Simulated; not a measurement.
**The cluster LiNbO₃: single points with varied inputs**

Aim: run the cluster LiNbO₃ under a spread of inputs, and see what each costs and gives.

Computed with an electronic-structure code, Gaussian basis. Level: the settings change from run to run.

3 further runs of the same task are left out: 3 set aside as unsound or not needed. Runs told in other sessions of the task aren't counted.

### Step 1. The geometry

The structure was relaxed beforehand with B3LYP-D4 in a triple-zeta def2 set. Nb takes a core potential in def2 sets; no spin-orbit term is included.

5 atoms, charge 0, spin multiplicity 1.

Atoms are counted from 1 here; the program's logs count them from 0.

Bond lengths: Li1–O3 1.916 Å, Li1–O4 1.916 Å, Li1–O5 1.994 Å, Nb2–O3 2.001 Å, Nb2–O4 2.001 Å, Nb2–O5 1.733 Å, O3–O4 1.466 Å. Angles: O3–Li1–O4 45.0°, O3–Li1–O5 89.2°, O4–Li1–O5 89.2°, O3–Nb2–O4 43.0°, O3–Nb2–O5 94.4°, O4–Nb2–O5 94.4°, Li1–O3–Nb2 81.6°, Li1–O3–O4 67.5°, Nb2–O3–O4 68.5°, Li1–O4–Nb2 81.6°, Li1–O4–O3 67.5°, Nb2–O4–O3 68.5°, Li1–O5–Nb2 86.5°.

### Step 2. r2SCAN0/def2-SVP

This run has D3(BJ) with three-body dispersion.

in.yaml

```yaml
crystal:
  periodic: [false, false, false]
  atoms:
    - {symbol: Li, position_ang: [0.960339, -0.514667, 0.737075]}
    - {symbol: Nb, position_ang: [-0.926825, 0.826404, -0.358798]}
    - {symbol: O, position_ang: [-0.472897, -1.122831, -0.379108]}
    - {symbol: O, position_ang: [0.517443, -0.332892, -1.117813]}
    - {symbol: O, position_ang: [-0.078060, 1.143986, 1.118644]}
basis:
  gaussian: {orbitals: def2-SVP}
hamiltonian: {xc: {name: r2SCAN0}, dispersion: d3bjatm}
scf: {omitted_lower_state_checks: [starts]}
```

Run with:

```sh
> dft run in.yaml --threads 4 --pin off --events-out ev --progress --plain --max-ram 3916MiB
```

What it wrote:

```text
Functional definition: r2SCAN0
  name "r2SCAN0"
  cite "Bursch, Neugebauer, Ehlert & Grimme, J. Chem. Phys. 156, 134105 (2022) doi:10.1063/5.0086040"
  cite "Furness, Kaplan, Ning, Perdew & Sun, J. Phys. Chem. Lett. 11, 8208 (2020) doi:10.1021/acs.jpclett.0c02405"
  cite "Furness, Kaplan, Ning, Perdew & Sun, J. Phys. Chem. Lett. 11, 9248 (2020) doi:10.1021/acs.jpclett.0c03077"
  parent r2scan
  parameter a = 0.25
  parameter k0 = 0.174
  parameter k1 = 0.065
  parameter a1 = 4.9479
  exchange = (1 - a)*r2scan_x(k0 = k0, k1 = k1, a1 = a1) + a*exact_x
  correlation = r2scan_c
these checks for a lower state are left out or cut short: starts
887 factors; their error is unknown
mean field evaluation 1: about -7876.4336 eV, gradient 7.0e1 eV
mean field evaluation 2: about -7717.8489 eV, gradient 2.7e2 eV
mean field evaluation 4: about -7885.3288 eV, gradient 1.6e1 eV
mean field evaluation 8: about -7886.0652 eV, gradient 7.4e-1 eV
mean field evaluation 16: about -7886.0954 eV, gradient 5.6e-3 eV
mean field -7886.09536112 eV, -289.8086591336 hartree, gradient 8.5e-5 eV, S^2 0.000000; 0 other end points of the search recorded, 0 dependent functions left out
reference -7886.09537759 eV, -289.8086597391 hartree; 20, 20 occupied and 62, 62 virtual orbitals, 887 factors
Total energy: -7886.12934563 eV, -289.8099080414 hartree
Checks for a lower state left out: starts
```

It took 1.9 s on 4 threads of Arm Neoverse V2, shared host.

### Step 3. wPBEh/def2-mTZVPP

This run has multiplicity 3, restricted open-shell orbitals, atoms shaken by 0.08 Å, the search for lower states set to light.

in.yaml

```yaml
crystal:
  periodic: [false, false, false]
  atoms:
    - {symbol: Li, position_ang: [0.951216, -0.569599, 0.748456]}
    - {symbol: Nb, position_ang: [-1.042275, 0.663188, -0.369579]}
    - {symbol: O, position_ang: [-0.482506, -0.961654, -0.417689]}
    - {symbol: O, position_ang: [0.430416, -0.328240, -1.086401]}
    - {symbol: O, position_ang: [-0.074757, 1.152658, 1.174902]}
basis:
  gaussian: {orbitals: def2-mTZVPP}
magnetization: {spin_polarized: false, initial_magnetization: 2}
hamiltonian: {xc: {name: wPBEh}}
scf: {lower_state_search: light}
```

Launched as before.

What it wrote:

```text
Functional definition: wPBEh
  name "wPBEh"
  cite "Heyd, Scuseria & Ernzerhof, J. Chem. Phys. 118, 8207 (2003) doi:10.1063/1.1564060"
  cite "Krukau, Vydrov, Izmaylov & Scuseria, J. Chem. Phys. 125, 224106 (2006) doi:10.1063/1.2404663"
  cite "Heyd & Scuseria, J. Chem. Phys. 120, 7274 (2004) doi:10.1063/1.1668634"
  cite "Ernzerhof & Perdew, J. Chem. Phys. 109, 3313 (1998) doi:10.1063/1.476928"
  cite "Perdew, Burke & Ernzerhof, Phys. Rev. Lett. 77, 3865 (1996) doi:10.1103/PhysRevLett.77.3865"
  parent pbe
  parameter a = 0.25
  parameter omega = 0.11/bohr
  exchange = wpbe_x - a*pbe_x_sr(omega) + a*exact_x_sr(omega)
  correlation = pbe_c
957 factors; their error is unknown
107 factors; integrals over basis functions are off by at most 1.6e-6 eV
mean field evaluation 1: about -7875.1694 eV, gradient 8.8e1 eV
mean field evaluation 2: about -7618.4978 eV, gradient 2.7e2 eV
mean field evaluation 4: about -7886.9241 eV, gradient 3.3e1 eV
mean field evaluation 8: about -7890.3707 eV, gradient 4.1e0 eV
mean field evaluation 16: about -7890.4411 eV, gradient 1.6e-3 eV
mean field evaluation 32: about -7792.8585 eV, gradient 1.6e2 eV
mean field evaluation 64: about -7817.1805 eV, gradient 1.0e2 eV
mean field -7890.44108347 eV, -289.9683614843 hartree, gradient 1.8e-5 eV, S^2 2.000000; 4 other end points of the search recorded, 0 dependent functions left out
reference -7890.44114869 eV, -289.9683638814 hartree; 21, 19 occupied and 95, 97 virtual orbitals, 957 factors
Total energy: -7890.44114869 eV, -289.9683638814 hartree
```

Wall time 4.5 s (4 threads of Arm Neoverse V2, shared host).

### Step 4. PBEsol/def2-TZVP

Options: coordinates scaled by 0.92, D3(BJ) dispersion.

in.yaml

```yaml
crystal:
  periodic: [false, false, false]
  atoms:
    - {symbol: Li, position_ang: [0.883512, -0.473493, 0.678109]}
    - {symbol: Nb, position_ang: [-0.852679, 0.760291, -0.330095]}
    - {symbol: O, position_ang: [-0.435065, -1.033004, -0.348780]}
    - {symbol: O, position_ang: [0.476047, -0.306261, -1.028388]}
    - {symbol: O, position_ang: [-0.071815, 1.052467, 1.029153]}
basis:
  gaussian: {orbitals: def2-TZVP}
hamiltonian: {xc: {name: PBEsol}, dispersion: d3bj}
```

Launched as before.

What it wrote:

```text
Functional definition: PBEsol
  name "PBEsol"
  cite "Perdew et al., Phys. Rev. Lett. 100, 136406 (2008) doi:10.1103/PhysRevLett.100.136406"
  cite "Perdew, Burke & Ernzerhof, Phys. Rev. Lett. 77, 3865 (1996) doi:10.1103/PhysRevLett.77.3865"
  parent pbesol
  exchange = pbesol_x
  correlation = pbesol_c
900 factors; their error is unknown
mean field evaluation 1: about -7852.2507 eV, gradient 9.3e1 eV
mean field evaluation 2: about -7654.7407 eV, gradient 3.0e2 eV
mean field evaluation 4: about -7854.7398 eV, gradient 8.0e1 eV
mean field evaluation 8: about -7867.9401 eV, gradient 6.6e0 eV
mean field evaluation 16: about -7868.0391 eV, gradient 3.0e-2 eV
mean field -7868.03907731 eV, -289.1451029426 hartree, gradient 3.7e-5 eV, S^2 0.000000; 0 other end points of the search recorded, 0 dependent functions left out
reference -7868.03912504 eV, -289.1451046967 hartree; 20, 20 occupied and 127, 127 virtual orbitals, 900 factors
Total energy: -7868.08547035 eV, -289.1468078553 hartree
```

Run time: 1.1 s. Hardware: 4 threads of Arm Neoverse V2, shared host.

### Step 5. PBE-QIDH/def2-SVPD

Options: multiplicity 3, density fitting with def2-universal-jkfit, the search for lower states set to full.

in.yaml

```yaml
crystal:
  periodic: [false, false, false]
  atoms:
    - {symbol: Li, position_ang: [0.960339, -0.514667, 0.737075]}
    - {symbol: Nb, position_ang: [-0.926825, 0.826404, -0.358798]}
    - {symbol: O, position_ang: [-0.472897, -1.122831, -0.379108]}
    - {symbol: O, position_ang: [0.517443, -0.332892, -1.117813]}
    - {symbol: O, position_ang: [-0.078060, 1.143986, 1.118644]}
basis:
  gaussian: {orbitals: def2-SVPD, fitting: {mean_field: def2-universal-jkfit}}
magnetization: {spin_polarized: true, initial_magnetization: 2}
hamiltonian: {xc: {name: PBE-QIDH}}
scf: {lower_state_search: full}
output: {forces: true}
```

The command is unchanged.

What it wrote:

```text
Functional definition: PBE-QIDH
  name "PBE-QIDH"
  cite "Brémond, Sancho-García, Pérez-Jiménez & Adamo, J. Chem. Phys. 141, 031101 (2014) doi:10.1063/1.4890314"
  cite "Perdew, Burke & Ernzerhof, Phys. Rev. Lett. 77, 3865 (1996) doi:10.1103/PhysRevLett.77.3865"
  parameter a = 3^(-1/3)
  parameter c = 1/3
  exchange = (1 - a)*pbe_x + a*exact_x
  correlation = (1 - c)*pbe_c + c*(mp2_os + mp2_ss)
537 factors; integrals over basis functions are off by at most 8.8e-2 eV
mean field evaluation 1: about -7844.5971 eV, gradient 6.8e1 eV
mean field evaluation 2: about -7844.5968 eV, gradient 6.8e1 eV
mean field evaluation 4: about -7864.4532 eV, gradient 2.1e1 eV
mean field evaluation 8: about -7869.2157 eV, gradient 3.4e0 eV
mean field evaluation 16: about -7869.4493 eV, gradient 2.9e-2 eV
mean field evaluation 32: about -7869.9348 eV, gradient 2.1e-4 eV
mean field evaluation 64: about -7822.1475 eV, gradient 5.9e1 eV
mean field evaluation 96: about -7869.4512 eV, gradient 9.1e-2 eV
mean field evaluation 128: about -7869.9348 eV, gradient 1.5e-3 eV
mean field evaluation 160: about -7865.4377 eV, gradient 1.4e-1 eV
mean field evaluation 192: about -7865.4002 eV, gradient 2.3e-1 eV
mean field evaluation 224: about -7865.4132 eV, gradient 3.7e-5 eV
mean field -7869.93482568 eV, -289.2147704103 hartree, gradient 3.0e-6 eV, S^2 2.013925; 8 other end points of the search recorded, 0 dependent functions left out
3 core orbitals not correlated: weight in the atoms' cores, before any rotation towards them, 1.000 or more for the frozen orbitals, at most 0.000 for the correlated occupied ones
reference -7869.93484450 eV, -289.2147711018 hartree; 18, 16 occupied and 94, 96 virtual orbitals, 537 factors
second order -28.66336680 eV of doubles, -0.00000000 eV of singles
the calculation of the forces begins
Total energy: -7879.48930010 eV, -289.5658908689 hartree
Atom 0 at     0.960339    -0.514667     0.737075 Å, force     0.028475    -0.001824     0.036267 eV/Å
Atom 1 at    -0.926825     0.826404    -0.358798 Å, force     0.560592    -0.475250     0.243290 eV/Å
Atom 2 at    -0.472897    -1.122831    -0.379108 Å, force    -0.052976     0.060029    -0.338450 eV/Å
Atom 3 at     0.517443    -0.332892    -1.117813 Å, force    -0.278643    -0.119959    -0.170250 eV/Å
Atom 4 at    -0.078060     1.143986     1.118644 Å, force    -0.257448     0.537004     0.229144 eV/Å
Dipole moment:     0.462047    -0.261344     0.339967 e Å
```

Wall time 24 s (4 threads of Arm Neoverse V2, shared host).

Largest force 0.774 eV/Å, dipole 3.03 D, ⟨S²⟩ 2.014.

### Step 6. The runs in one table

```
             level  charge  multiplicity  geometry  functions  energy (eV)   time
  r2SCAN0/def2-SVP       0             1   relaxed         82    -7886.129  1.9 s
 wPBEh/def2-mTZVPP       0             3    shaken        116    -7890.441  4.5 s
  PBEsol/def2-TZVP       0             1    scaled        147    -7868.085  1.1 s
PBE-QIDH/def2-SVPD       0             3   relaxed        115    -7879.489   24 s
```

### Step 7. Outcome

| quantity | value |
| --- | --- |
| runs | 4 |
| quickest | PBEsol/def2-TZVP, 1.1 s |
| slowest | PBE-QIDH/def2-SVPD, 24 s |

**Reading.** The runs differ in state or geometry as well as level, so their energies can't be set against each other. PBE-QIDH/def2-SVPD took 21 times as long as PBEsol/def2-TZVP. The jobs differ in tasks and options as well as level.
